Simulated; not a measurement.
# Cu: a test of stability by relaxation, part 2 of 3

This session takes Cu and sets out to break the symmetry and see whether a relaxation comes back and disturb the structure and relax it again.

DFT PBEsol, scalar-relativistic, plane waves, PAW. The steps go on from the part before.

**5. Relaxation of the disturbed structure**

input.yaml

```yaml
crystal:
  lattice:
    - [-0.0851077897, 1.737076883, 1.7634401435]
    - [1.8987602545, -0.1539457293, 1.8322780831]
    - [1.6857223757, 1.5928769439, 0.0590921494]
  atoms:
    - { symbol: Cu, position: [0.0, 0.0, 0.0] }
basis:
  ecutwfc: 420
kpoints:
  mp_grid: { grid: [16, 16, 16] }
hamiltonian:
  xc: pbesol
scf:
  occupations: { method: gaussian, width: 0.15 }
output:
  forces: true
  stress: true
  eigenvalues: true
relax:
  adjacent_minimum: "off"
  f_tol: 0.01
  max_steps: 80
  cell: { stress_tol: 0.1 }
```

Command:

```sh
dft run input.yaml --threads 2 --pin off --max-ram 5120MiB --backend cpu --events-out ev --progress --plain --runs-dir out
```

The log of the run:

```text
Warning: RAYON_NUM_THREADS=2 ignored (pool sized by the plan → 2); use --threads N
Engine: dft, aarch64-unknown-linux-gnu
Pseudopotentials: kind: paw
Pseudopotential: Cu, paw, valence charge 19, recommended cutoff 420 eV (normal), Cu.paw
Functional definition: PBEsol
  exchange = pbesol_x
  correlation = pbesol_c
Crystal: 1 atoms, lattice volume = 11.211 Å³
Basis set: ecut = 420 eV, 213 PW (Γ), exchange–correlation on 36×36×32 points (8 copies of the dense FFT grid, shifted against one another)
Bands: 14, of which v1, the nominal top of the filled ones, is band 10 counted from 1 (9 counted from 0)
Symmetry: 2 space group operations
Space group: P-1 (ITA 2), of the structure as read, at distance tolerance 2.2e-5 Å
k-points: 2052 of 4096
Non-local potential: Cu, projectors of the file, l = 0: 3, l = 1: 2, l = 2: 3, l = 3: 1
PAW form: soft (Blöchl's): semilocal exchange-correlation on the pseudo side does not see the compensation charge
PAW frozen core: Cu, regenerated for the run's functional, and the local potential with it (the file was generated under x = pbe(κ = 0.804, μ = 0.2195149727645171), c = pbe(β = 0.06672455060314922))
PAW one-centre angular grid: Cu, 590 points (default); XC on 64 Gauss nodes
Initial density: superposition of atomic densities (neutral atoms: chi_scale 0, normalization atom), corrected by the library's trained network
Initial wavefunctions: pseudopotential atomic-orbital guess
Functional: x = pbesol(κ = 0.804, μ = 0.12345679012345678), c = pbesol(β = 0.046)
SCF iter   1: F=—  HF=-6588.669466 eV  |F-HF|=—  |Δ(HF+E_count)|=         —  Δρ=2.09e-2  dr2=2.50e-2  ethr=1.77e-3  ⟨swp⟩=5.1  Hψ=143518  notcnv=0
preconditioner: auto → none  [metal: Δε(μ)=0.003 eV  Ē_g=17.647 eV  σ=0.150 eV  W_gap=0.01  n_scr=4 (ndim 8)  ℏωp=36.8 eV  f_vac=0.000  D(μ)=0.31/eV (n_scr^D=0)  sad-step TF]
SCF iter   2: F=—  HF=-6588.663984 eV  |F-HF|=—  |Δ(HF+E_count)|=   5.48e-3  Δρ=5.30e-3  dr2=1.77e-3  ethr=1.31e-4  ⟨swp⟩=2.4  Hψ=54476  notcnv=0  defer=25
SCF iter   3: F=—  HF=-6588.663645 eV  |F-HF|=—  |Δ(HF+E_count)|=   3.39e-4  Δρ=1.30e-3  dr2=1.06e-4  ethr=9.32e-6  ⟨swp⟩=1.0  Hψ=27919  notcnv=0  defer=25
SCF iter   4: F=—  HF=-6588.663602 eV  |F-HF|=—  |Δ(HF+E_count)|=   4.29e-5  Δρ=5.17e-5  dr2=5.24e-8  ethr=5.58e-7  ⟨swp⟩=2.0  Hψ=38709  notcnv=0  defer=25
SCF iter   5: F=—  HF=-6588.663597 eV  |F-HF|=—  |Δ(HF+E_count)|=   5.07e-6  Δρ=1.04e-5  dr2=6.43e-9  ethr=2.76e-10  ⟨swp⟩=2.1  Hψ=47220  notcnv=0  defer=25
SCF iter   6: F=-6588.663597 eV  HF=-6588.663597 eV  |F-HF|=1.18e-11  |Δ(HF+E_count)|=   4.37e-9  Δρ=2.58e-7  dr2=2.39e-12  ethr=3.38e-11  ⟨swp⟩=3.4  Hψ=95500  notcnv=0
SCF 1 converged in 6 iterations: F = -6588.663597 eV  dr2 = 2.39e-12
relax step   1: F+E_penalty+E_count = -6588.66359741 eV  Δ(F+E_penalty+E_count) = +0.000e0 eV  max|allowed force component| = 0.000e0 eV/Å  Δτ_max = 0.0000 Å  P = +6.281 GPa  Ω = 11.211 Å³  (6 SCF iters, dr2 threshold 1.00e-7 eV, accepted)
Crystal: 1 atoms, lattice volume = 11.223 Å³
Basis set: ecut = 420 eV, 215 PW (Γ), exchange–correlation on 36×36×32 points (8 copies of the dense FFT grid, shifted against one another)
Initial density: handed on by an earlier stage of this run
Initial wavefunctions: those handed on with the density
iter 1 solved again at ethr=2.70e-6 eV; its pass at ethr=3.10e-3 eV (dr2=5.12e-4 eV) is discarded
SCF iter   1: F=—  HF=-6588.717486 eV  |F-HF|=—  |Δ(HF+E_count)|=         —  Δρ=3.43e-3  dr2=4.69e-4  ethr=2.70e-6  ⟨swp⟩=2.0  Hψ=215863  notcnv=0
preconditioner: auto → none  [metal: Δε(μ)=0.002 eV  Ē_g=17.683 eV  σ=0.150 eV  W_gap=0.01  n_scr=2 (ndim 8)  ℏωp=36.8 eV  f_vac=0.000  D(μ)=0.32/eV (n_scr^D=0)]
SCF iter   2: F=—  HF=-6588.717358 eV  |F-HF|=—  |Δ(HF+E_count)|=   1.28e-4  Δρ=1.45e-3  dr2=7.43e-5  ethr=2.47e-6  ⟨swp⟩=1.0  Hψ=28894  notcnv=0
SCF iter   3: F=—  HF=-6588.717342 eV  |F-HF|=—  |Δ(HF+E_count)|=   1.54e-5  Δρ=3.59e-4  dr2=7.75e-6  ethr=3.91e-7  ⟨swp⟩=2.1  Hψ=44223  notcnv=0
SCF iter   4: F=—  HF=-6588.717341 eV  |F-HF|=—  |Δ(HF+E_count)|=   1.55e-6  Δρ=3.98e-5  dr2=5.64e-8  ethr=4.08e-8  ⟨swp⟩=2.1  Hψ=38633  notcnv=0
iter 5 did not close the SCF: its close was put off for the readings that it lacked (scf_convergence_deferred on its scf_iter line)
SCF iter   5: F=-6588.717341 eV  HF=-6588.717341 eV  |F-HF|=2.93e-9  |Δ(HF+E_count)|=   3.92e-8  Δρ=7.22e-6  dr2=2.98e-9  ethr=2.97e-10  ⟨swp⟩=2.1  Hψ=42195  notcnv=0
SCF iter   6: F=-6588.717341 eV  HF=-6588.717341 eV  |F-HF|=1.18e-11  |Δ(HF+E_count)|=  4.01e-10  Δρ=4.87e-7  dr2=9.81e-12  ethr=1.57e-11  ⟨swp⟩=2.3  Hψ=90136  notcnv=0
SCF 2 converged in 6 iterations: F = -6588.717341 eV  dr2 = 9.81e-12
relax step   2: F+E_penalty+E_count = -6588.71734095 eV  Δ(F+E_penalty+E_count) = -5.374e-2 eV  max|allowed force component| = 0.000e0 eV/Å  Δτ_max = 0.0000 Å  P = +3.734 GPa  Ω = 11.223 Å³  energy of the carried Pulay correction = -4.342e-5 eV  (6 SCF iters, dr2 threshold 1.00e-7 eV, accepted)
Crystal: 1 atoms, lattice volume = 11.159 Å³
iter 1 solved again at ethr=7.84e-6 eV; its pass at ethr=3.10e-3 eV (dr2=1.49e-3 eV) is discarded
SCF iter   1: F=—  HF=-6588.766510 eV  |F-HF|=—  |Δ(HF+E_count)|=         —  Δρ=6.01e-3  dr2=1.46e-3  ethr=7.84e-6  ⟨swp⟩=2.5  Hψ=245369  notcnv=0
preconditioner: auto → none  [metal: Δε(μ)=0.000 eV  Ē_g=17.691 eV  σ=0.150 eV  W_gap=0.00  n_scr=0 (ndim 8)  ℏωp=36.9 eV  f_vac=0.000  D(μ)=0.32/eV (n_scr^D=0)]
SCF iter   2: F=—  HF=-6588.766106 eV  |F-HF|=—  |Δ(HF+E_count)|=   4.04e-4  Δρ=2.32e-3  dr2=1.61e-4  ethr=7.66e-6  ⟨swp⟩=1.9  Hψ=37958  notcnv=0
SCF iter   3: F=—  HF=-6588.766066 eV  |F-HF|=—  |Δ(HF+E_count)|=   4.05e-5  Δρ=6.58e-4  dr2=2.39e-5  ethr=8.47e-7  ⟨swp⟩=2.6  Hψ=45091  notcnv=0
SCF iter   4: F=—  HF=-6588.766060 eV  |F-HF|=—  |Δ(HF+E_count)|=   5.34e-6  Δρ=6.18e-5  dr2=1.47e-7  ethr=1.26e-7  ⟨swp⟩=2.2  Hψ=39012  notcnv=0
iter 5 did not close the SCF: its close was put off for the readings that it lacked (scf_convergence_deferred on its scf_iter line)
SCF iter   5: F=-6588.766060 eV  HF=-6588.766060 eV  |F-HF|=3.17e-10  |Δ(HF+E_count)|=   1.47e-7  Δρ=7.34e-6  dr2=1.59e-9  ethr=7.74e-10  ⟨swp⟩=2.0  Hψ=48015  notcnv=0
SCF iter   6: F=-6588.766060 eV  HF=-6588.766060 eV  |F-HF|=1.06e-10  |Δ(HF+E_count)|=  6.15e-10  Δρ=1.13e-6  dr2=6.13e-11  ethr=8.37e-12  ⟨swp⟩=2.4  Hψ=103276  notcnv=0
SCF 3 converged in 6 iterations: F = -6588.766060 eV  dr2 = 6.13e-11
relax step   3: F+E_penalty+E_count = -6588.76606035 eV  Δ(F+E_penalty+E_count) = -4.872e-2 eV  max|allowed force component| = 0.000e0 eV/Å  Δτ_max = 0.0000 Å  P = +2.709 GPa  Ω = 11.159 Å³  energy of the carried Pulay correction = -5.010e-5 eV  (6 SCF iters, dr2 threshold 1.00e-7 eV, accepted)
Crystal: 1 atoms, lattice volume = 11.381 Å³
Basis set: ecut = 420 eV, 229 PW (Γ), exchange–correlation on 36×36×32 points (8 copies of the dense FFT grid, shifted against one another)
iter 1 solved again at ethr=2.35e-5 eV; its pass at ethr=3.10e-3 eV (dr2=4.46e-3 eV) is discarded
SCF iter   1: F=—  HF=-6588.774313 eV  |F-HF|=—  |Δ(HF+E_count)|=         —  Δρ=8.30e-3  dr2=4.64e-3  ethr=2.35e-5  ⟨swp⟩=2.0  Hψ=226228  notcnv=0
preconditioner: auto → none  [metal: Δε(μ)=0.001 eV  Ē_g=17.507 eV  σ=0.150 eV  W_gap=0.00  n_scr=0 (ndim 8)  ℏωp=36.5 eV  f_vac=0.000  D(μ)=0.31/eV (n_scr^D=0)]
SCF iter   2: F=—  HF=-6588.773332 eV  |F-HF|=—  |Δ(HF+E_count)|=   9.81e-4  Δρ=1.35e-3  dr2=6.39e-5  ethr=2.35e-5  ⟨swp⟩=2.3  Hψ=40429  notcnv=0
SCF iter   3: F=—  HF=-6588.773271 eV  |F-HF|=—  |Δ(HF+E_count)|=   6.18e-5  Δρ=6.65e-4  dr2=2.54e-5  ethr=3.36e-7  ⟨swp⟩=2.5  Hψ=45597  notcnv=0
SCF iter   4: F=—  HF=-6588.773263 eV  |F-HF|=—  |Δ(HF+E_count)|=   7.56e-6  Δρ=5.76e-5  dr2=1.03e-7  ethr=1.34e-7  ⟨swp⟩=2.3  Hψ=40500  notcnv=0
iter 5 did not close the SCF: its close was put off for the readings that it lacked (scf_convergence_deferred on its scf_iter line)
SCF iter   5: F=-6588.773263 eV  HF=-6588.773263 eV  |F-HF|=4.46e-8  |Δ(HF+E_count)|=   2.53e-7  Δρ=1.98e-5  dr2=1.95e-8  ethr=5.43e-10  ⟨swp⟩=2.1  Hψ=48793  notcnv=0
SCF iter   6: F=-6588.773263 eV  HF=-6588.773263 eV  |F-HF|=1.07e-9  |Δ(HF+E_count)|=   1.09e-8  Δρ=3.36e-6  dr2=5.21e-10  ethr=1.03e-10  ⟨swp⟩=3.0  Hψ=114570  notcnv=0
SCF 4 converged in 6 iterations: F = -6588.773263 eV  dr2 = 5.21e-10
relax step   4: F+E_penalty+E_count = -6588.77326319 eV  Δ(F+E_penalty+E_count) = -7.203e-3 eV  max|allowed force component| = 0.000e0 eV/Å  Δτ_max = 0.0000 Å  P = -1.072 GPa  Ω = 11.381 Å³  energy of the carried Pulay correction = -2.418e-4 eV  (6 SCF iters, dr2 threshold 1.00e-7 eV, accepted)
Crystal: 1 atoms, lattice volume = 11.308 Å³
iter 1 solved again at ethr=2.78e-6 eV; its pass at ethr=3.10e-3 eV (dr2=5.29e-4 eV) is discarded
SCF iter   1: F=—  HF=-6588.773744 eV  |F-HF|=—  |Δ(HF+E_count)|=         —  Δρ=2.57e-3  dr2=4.71e-4  ethr=2.78e-6  ⟨swp⟩=2.7  Hψ=206922  notcnv=0
preconditioner: auto → none  [metal: Δε(μ)=0.003 eV  Ē_g=17.529 eV  σ=0.150 eV  W_gap=0.01  n_scr=0 (ndim 8)  ℏωp=36.6 eV  f_vac=0.000  D(μ)=0.32/eV (n_scr^D=0)]
SCF iter   2: F=—  HF=-6588.773649 eV  |F-HF|=—  |Δ(HF+E_count)|=   9.47e-5  Δρ=2.30e-4  dr2=3.05e-6  ethr=2.48e-6  ⟨swp⟩=2.2  Hψ=39979  notcnv=0
SCF iter   3: F=—  HF=-6588.773641 eV  |F-HF|=—  |Δ(HF+E_count)|=   8.21e-6  Δρ=1.42e-4  dr2=1.73e-6  ethr=1.60e-8  ⟨swp⟩=2.1  Hψ=47432  notcnv=0
iter 4 did not close the SCF: its close was put off for the readings that it lacked (scf_convergence_deferred on its scf_iter line)
SCF iter   4: F=-6588.773641 eV  HF=-6588.773641 eV  |F-HF|=1.13e-8  |Δ(HF+E_count)|=   5.16e-7  Δρ=1.40e-5  dr2=5.01e-9  ethr=9.11e-9  ⟨swp⟩=2.0  Hψ=39178  notcnv=0
iter 5 did not close the SCF: its close was put off for the readings that it lacked (scf_convergence_deferred on its scf_iter line)
SCF iter   5: F=-6588.773641 eV  HF=-6588.773641 eV  |F-HF|=1.81e-9  |Δ(HF+E_count)|=   2.61e-8  Δρ=3.85e-6  dr2=7.85e-10  ethr=2.64e-11  ⟨swp⟩=2.2  Hψ=48895  notcnv=0
SCF iter   6: F=-6588.773641 eV  HF=-6588.773641 eV  |F-HF|=1.00e-11  |Δ(HF+E_count)|=  4.28e-10  Δρ=5.55e-7  dr2=1.36e-11  ethr=4.13e-12  ⟨swp⟩=2.0  Hψ=98283  notcnv=0
SCF 5 converged in 6 iterations: F = -6588.773641 eV  dr2 = 1.36e-11
relax step   5: F+E_penalty+E_count = -6588.77364066 eV  Δ(F+E_penalty+E_count) = -3.775e-4 eV  max|allowed force component| = 0.000e0 eV/Å  Δτ_max = 0.0000 Å  P = -0.006 GPa  Ω = 11.308 Å³  energy of the carried Pulay correction = -1.855e-4 eV  (6 SCF iters, dr2 threshold 1.00e-7 eV, accepted)
Basis set: ecut = 420 eV, 229 PW (Γ), exchange–correlation on 36×36×36 points (8 copies of the dense FFT grid, shifted against one another)
Initial wavefunctions: pseudopotential atomic-orbital guess (no wavefunctions were taken with the density)
iter 1 solved again at ethr=7.09e-8 eV; its pass at ethr=3.10e-3 eV (dr2=1.35e-5 eV) is discarded
SCF iter   1: F=—  HF=-6588.774095 eV  |F-HF|=—  |Δ(HF+E_count)|=         —  Δρ=2.20e-3  dr2=1.35e-5  ethr=7.09e-8  ⟨swp⟩=3.1  Hψ=219982  notcnv=0
preconditioner: auto → none  [metal: Δε(μ)=0.003 eV  Ē_g=17.542 eV  σ=0.150 eV  W_gap=0.01  n_scr=0 (ndim 8)  ℏωp=36.6 eV  f_vac=0.000  D(μ)=0.31/eV (n_scr^D=0)]
SCF iter   2: F=—  HF=-6588.774312 eV  |F-HF|=—  |Δ(HF+E_count)|=   2.17e-4  Δρ=1.12e-3  dr2=6.00e-6  ethr=7.09e-8  ⟨swp⟩=2.5  Hψ=39378  notcnv=0
SCF iter   3: F=—  HF=-6588.774377 eV  |F-HF|=—  |Δ(HF+E_count)|=   6.52e-5  Δρ=1.89e-4  dr2=1.20e-6  ethr=3.16e-8  ⟨swp⟩=1.7  Hψ=36135  notcnv=0
SCF iter   4: F=—  HF=-6588.774379 eV  |F-HF|=—  |Δ(HF+E_count)|=   1.84e-6  Δρ=3.35e-5  dr2=6.69e-9  ethr=6.30e-9  ⟨swp⟩=2.1  Hψ=39082  notcnv=0
SCF iter   5: F=—  HF=-6588.774379 eV  |F-HF|=—  |Δ(HF+E_count)|=   6.28e-8  Δρ=1.11e-6  dr2=7.07e-11  ethr=3.52e-11  ⟨swp⟩=2.5  Hψ=42808  notcnv=0
SCF iter   6: F=-6588.774379 eV  HF=-6588.774379 eV  |F-HF|=0.00e0  |Δ(HF+E_count)|=  5.46e-12  Δρ=1.11e-7  dr2=4.40e-13  ethr=1.00e-12  ⟨swp⟩=4.0  Hψ=90375  notcnv=0
SCF 6 converged in 6 iterations: F = -6588.774379 eV  dr2 = 4.40e-13
relax step   6: F+E_penalty+E_count = -6588.77437920 eV  Δ(F+E_penalty+E_count) = -7.385e-4 eV  max|allowed force component| = 0.000e0 eV/Å  Δτ_max = 0.0000 Å  P = +0.198 GPa  Ω = 11.308 Å³  stress off target by 5.87e-1 GPa  SCF on the basis re-selected at this cell (its energy is not comparable with the rows above)  (6 SCF iters)
basis re-selected at this cell: Δ(F+E_penalty+E_count) = -7.385e-4 eV, ΔP = +0.205 GPa vs the last step (what re-selecting the basis moved, of the pressure what is left beyond the Pulay correction that the steps carried, after the strain that the cell walked since its last selection, with what the two solves' SCF thresholds leave and, on support functions, any second-order correction that the steps lacked; it is no measure of the basis error at this ecutwfc). The dense FFT grid was sized anew with the basis: this SCF ran on 18×18×18 points, the steps before it on 18×18×16, so part of this shift can come from that change (see relax.cell in the input reference). This SCF's stress stands 5.87e-1 GPa from its target on what of the cell is left free (relax.cell.stress_tol is 1.00e-1 GPa) and its largest allowed force component is 0.00e0 eV/Å (relax.f_tol is 1.00e-2 eV/Å): not within both, so this SCF does not close the relaxation
Crystal: 1 atoms, lattice volume = 11.321 Å³
iter 1 solved again at ethr=1.17e-7 eV; its pass at ethr=3.10e-3 eV (dr2=2.23e-5 eV) is discarded
SCF iter   1: F=—  HF=-6588.774447 eV  |F-HF|=—  |Δ(HF+E_count)|=         —  Δρ=5.23e-4  dr2=1.67e-5  ethr=1.17e-7  ⟨swp⟩=2.1  Hψ=179748  notcnv=0
preconditioner: auto → none  [metal: Δε(μ)=0.076 eV  Ē_g=17.532 eV  σ=0.150 eV  W_gap=0.28  n_scr=0 (ndim 8)  ℏωp=36.6 eV  f_vac=0.000  D(μ)=0.31/eV (n_scr^D=0)]
SCF iter   2: F=—  HF=-6588.774442 eV  |F-HF|=—  |Δ(HF+E_count)|=   4.52e-6  Δρ=1.29e-4  dr2=5.99e-7  ethr=8.77e-8  ⟨swp⟩=2.3  Hψ=39958  notcnv=0
SCF iter   3: F=—  HF=-6588.774442 eV  |F-HF|=—  |Δ(HF+E_count)|=   2.83e-7  Δρ=5.09e-5  dr2=1.30e-7  ethr=3.15e-9  ⟨swp⟩=2.1  Hψ=40220  notcnv=0
iter 4 did not close the SCF: its close was put off for the readings that it lacked (scf_convergence_deferred on its scf_iter line)
SCF iter   4: F=-6588.774442 eV  HF=-6588.774442 eV  |F-HF|=2.00e-9  |Δ(HF+E_count)|=   1.07e-8  Δρ=5.67e-6  dr2=1.11e-9  ethr=6.83e-10  ⟨swp⟩=2.4  Hψ=38557  notcnv=0
iter 5 did not close the SCF: its close was put off for the readings that it lacked (scf_convergence_deferred on its scf_iter line)
SCF iter   5: F=-6588.774442 eV  HF=-6588.774442 eV  |F-HF|=9.09e-13  |Δ(HF+E_count)|=   2.15e-9  Δρ=2.11e-7  dr2=1.82e-12  ethr=5.83e-12  ⟨swp⟩=2.1  Hψ=41946  notcnv=0
SCF iter   6: F=-6588.774442 eV  HF=-6588.774442 eV  |F-HF|=9.09e-13  |Δ(HF+E_count)|=  1.82e-12  Δρ=2.78e-8  dr2=1.84e-14  ethr=1.00e-12  ⟨swp⟩=1.1  Hψ=65821  notcnv=0
SCF 7 converged in 6 iterations: F = -6588.774442 eV  dr2 = 1.84e-14
relax step   7: F+E_penalty+E_count = -6588.77444213 eV  Δ(F+E_penalty+E_count) = -6.293e-5 eV  max|allowed force component| = 0.000e0 eV/Å  Δτ_max = 0.0000 Å  P = +0.010 GPa  Ω = 11.321 Å³  energy of the carried Pulay correction = -9.863e-6 eV  (6 SCF iters, dr2 threshold 1.00e-7 eV, accepted)
iter 1 solved again at ethr=3.80e-11 eV; its pass at ethr=3.10e-3 eV (dr2=7.21e-9 eV) is discarded
SCF iter   1: F=—  HF=-6588.774451 eV  |F-HF|=—  |Δ(HF+E_count)|=         —  Δρ=7.92e-6  dr2=9.57e-10  ethr=3.80e-11  ⟨swp⟩=4.4  Hψ=251786  notcnv=0
preconditioner: auto → none  [metal: Δε(μ)=0.075 eV  Ē_g=17.530 eV  σ=0.150 eV  W_gap=0.27  n_scr=0 (ndim 8)  ℏωp=36.6 eV  f_vac=0.000  D(μ)=0.31/eV (n_scr^D=0)]
SCF iter   2: F=—  HF=-6588.774451 eV  |F-HF|=—  |Δ(HF+E_count)|=   5.07e-7  Δρ=3.88e-6  dr2=2.57e-10  ethr=5.04e-12  ⟨swp⟩=2.0  Hψ=39409  notcnv=0
iter 3 did not close the SCF: its close was put off for the readings that it lacked (scf_convergence_deferred on its scf_iter line)
SCF iter   3: F=-6588.774451 eV  HF=-6588.774451 eV  |F-HF|=3.27e-11  |Δ(HF+E_count)|=  3.56e-10  Δρ=7.39e-7  dr2=2.43e-11  ethr=1.35e-12  ⟨swp⟩=2.4  Hψ=37288  notcnv=0
iter 4 did not close the SCF: its close was put off for the readings that it lacked (scf_convergence_deferred on its scf_iter line)
SCF iter   4: F=-6588.774451 eV  HF=-6588.774451 eV  |F-HF|=1.82e-12  |Δ(HF+E_count)|=  7.28e-12  Δρ=1.04e-7  dr2=3.33e-13  ethr=1.00e-12  ⟨swp⟩=1.0  Hψ=28728  notcnv=0
iter 5 did not close the SCF: its close was put off for the readings that it lacked (scf_convergence_deferred on its scf_iter line)
SCF iter   5: F=-6588.774451 eV  HF=-6588.774451 eV  |F-HF|=0.00e0  |Δ(HF+E_count)|=  1.82e-12  Δρ=1.86e-8  dr2=2.17e-14  ethr=1.00e-12  ⟨swp⟩=1.0  Hψ=28728  notcnv=0
iter 6 did not close the SCF: its close was put off for the readings that it lacked (scf_convergence_deferred on its scf_iter line)
SCF iter   6: F=-6588.774451 eV  HF=-6588.774451 eV  |F-HF|=0.00e0  |Δ(HF+E_count)|=    0.00e0  Δρ=1.45e-9  dr2=1.10e-16  ethr=1.00e-12  ⟨swp⟩=1.0  Hψ=28728  notcnv=0
SCF iter   7: F=-6588.774451 eV  HF=-6588.774451 eV  |F-HF|=9.09e-13  |Δ(HF+E_count)|=  9.09e-13  Δρ=1.11e-9  dr2=7.56e-17  ethr=1.00e-12  ⟨swp⟩=1.0  Hψ=65696  notcnv=0
SCF 8 converged in 7 iterations: F = -6588.774451 eV  dr2 = 7.56e-17
relax step   8: F+E_penalty+E_count = -6588.77445058 eV  Δ(F+E_penalty+E_count) = -8.451e-6 eV  max|allowed force component| = 0.000e0 eV/Å  Δτ_max = 0.0000 Å  P = +0.008 GPa  Ω = 11.321 Å³  stress off target by 3.45e-2 GPa  SCF on the basis re-selected at this cell (its energy is not comparable with the rows above)  (7 SCF iters)
basis re-selected at this cell: Δ(F+E_penalty+E_count) = -8.451e-6 eV, ΔP = -0.003 GPa vs the last step (what re-selecting the basis moved, of the pressure what is left beyond the Pulay correction that the steps carried, after the strain that the cell walked since its last selection, with what the two solves' SCF thresholds leave and, on support functions, any second-order correction that the steps lacked; it is no measure of the basis error at this ecutwfc). This SCF's stress stands 3.45e-2 GPa from its target on what of the cell is left free (relax.cell.stress_tol is 1.00e-1 GPa) and its largest allowed force component is 0.00e0 eV/Å (relax.f_tol is 1.00e-2 eV/Å): within both
SCF converged after 7 iterations
Free energy (F): -6588.774451 eV
Harris-Foulkes:  -6588.774451 eV  (|F-HF|=9.09e-13)
Internal energy: -6588.770916 eV  (E = F + TS)
E sigma→0 (E₀):  -6588.772683 eV
Entropy (-TS):   -0.003534 eV (-3.534 meV/atom)
Fermi energy:    17.489684 eV
--- Per-component energies (eV) ---
  E_band       = -345.740347
  E_kinetic    = 300.646307
  E_local      = -3971.297038  (includes V_loc(G=0)·N_el)
  E_nonlocal   = 391.074114
  E_hartree    = 1749.084882
  E_xc         = -89.399394
  E_vxc        = -115.886770  (∫ρ·V_xc dr)
  E_paw        = -1625.810030  (= ΣΔE_a)
  E_vpaw       = -448.446944  (= ΣTr[D̂ρ^β])
  E_aug_tail   = 0.000219  (compensation charges beyond the density's cutoff)
  E_ewald      = -3343.276178
  E_core_change = 0.206202  (= ΣΔE_core)
  E_smearing   = -0.003534  (= −TS)
  E_closure    = -0.000000  (closes the sum)
  Σ components = -6588.774451   (vs F -6588.774451, Δ=0.00e0)
--- Forces (eV/Å), atoms counted from 1 ---
  atom   1  Cu     0.00000000     0.00000000     0.00000000
  max |Σ_I F_I| component: 0.00e0 eV/Å
--- Stress (GPa, compression-positive) ---
        0.004504       0.016647      -0.009206
        0.016647       0.020474      -0.007731
       -0.009206      -0.007731      -0.002321
  P = ⅓ Tr σ = 0.0076 GPa (0.076 kbar)
--- Band table (eV; the first three rows and the last of 2052) ---
  k-point 0: bands = ["-94.8422", "-52.2938", "-52.2937", "-52.2937", "7.7364", "14.3779", "14.3784", "14.3800", "15.2790", "15.2805", "40.4401", "43.2496", "43.2518", "43.2601"]
  k-point 1: bands = ["-94.8415", "-52.2986", "-52.2944", "-52.2944", "7.8834", "14.3463", "14.4072", "14.4080", "15.2674", "15.2688", "39.6122", "41.6900", "42.7993", "42.8015"]
  k-point 2: bands = ["-94.8396", "-52.3126", "-52.2965", "-52.2965", "8.3178", "14.2585", "14.4795", "14.4803", "15.2469", "15.2482", "36.7116", "41.1227", "42.0338", "42.0358"]
  k-point 2051: bands = ["-94.8252", "-52.4222", "-52.3130", "-52.3129", "12.1627", "14.3440", "14.3450", "15.8930", "15.8941", "16.2999", "21.4687", "38.9012", "40.0534", "40.0605"]
--- Relaxed structure (6 steps of the walk, 6 accepted, 2 SCFs on fresh bases) ---
  F+E_penalty+E_count = -6588.77445058 eV   max|allowed force component| = 0.000e0 eV/Å   (the final SCF, on the basis selected at the relaxed cell)
  cell:  # Å, volume = 11.3211 Å³
    - [-8.719398971132608e-5, 1.7819323614289921, 1.782507095171457]
    - [1.7823511654423725, -6.904618821098745e-5, 1.7825238720526912]
    - [1.7820925483982395, 1.7817128064203362, 0.0001599115698400974]
  atoms:
    - { symbol: Cu, position: [0.0, 0.0, 0.0] }
```

Wall time 1.8 min (2 threads of Arm Neoverse V1, shared host); peak memory 0.66 GiB.

Step by step:

| step | E - E(step 1) (eV/cell) | largest force component (eV/Å) | pressure (GPa) | volume (Å³) |
| --- | --- | --- | --- | --- |
| 1 | 0.0000 | 0.0000 | 6.28 | 11.21 |
| 2 | -0.0537 | 0.0000 | 3.73 | 11.22 |
| 3 | -0.1025 | 0.0000 | 2.71 | 11.16 |
| 4 | -0.1097 | 0.0000 | -1.07 | 11.38 |
| 5 | -0.1100 | 0.0000 | -0.01 | 11.31 |
| 6 | -0.1108 | 0.0000 | 0.20 | 11.31 |
| 7 | -0.1108 | 0.0000 | 0.01 | 11.32 |
| 8 | -0.1109 | 0.0000 | 0.01 | 11.32 |

Step 1 is the start. Steps 6, 8 each repeat the geometry before them on a plane-wave basis chosen anew, so the energy can jump there without any move.

|  | before | after | change |
| --- | --- | --- | --- |
| a (Å) | 2.477 | 2.520 | +1.8 % |
| b (Å) | 2.643 | 2.521 | -4.6 % |
| c (Å) | 2.320 | 2.520 | +8.6 % |
| α (°) | 60.02 | 60.00 | 0.0 % |
| β (°) | 61.66 | 60.01 | -2.7 % |
| γ (°) | 64.66 | 60.00 | -7.2 % |
| volume (Å³/atom) | 11.21 | 11.32 | +1.0 % |
| shortest distance (Å) | 2.320 | 2.520 | +8.6 % |
| space group (0.01 Å) | P-1 | Fm-3m | changed |

[end of part 2 of 3]
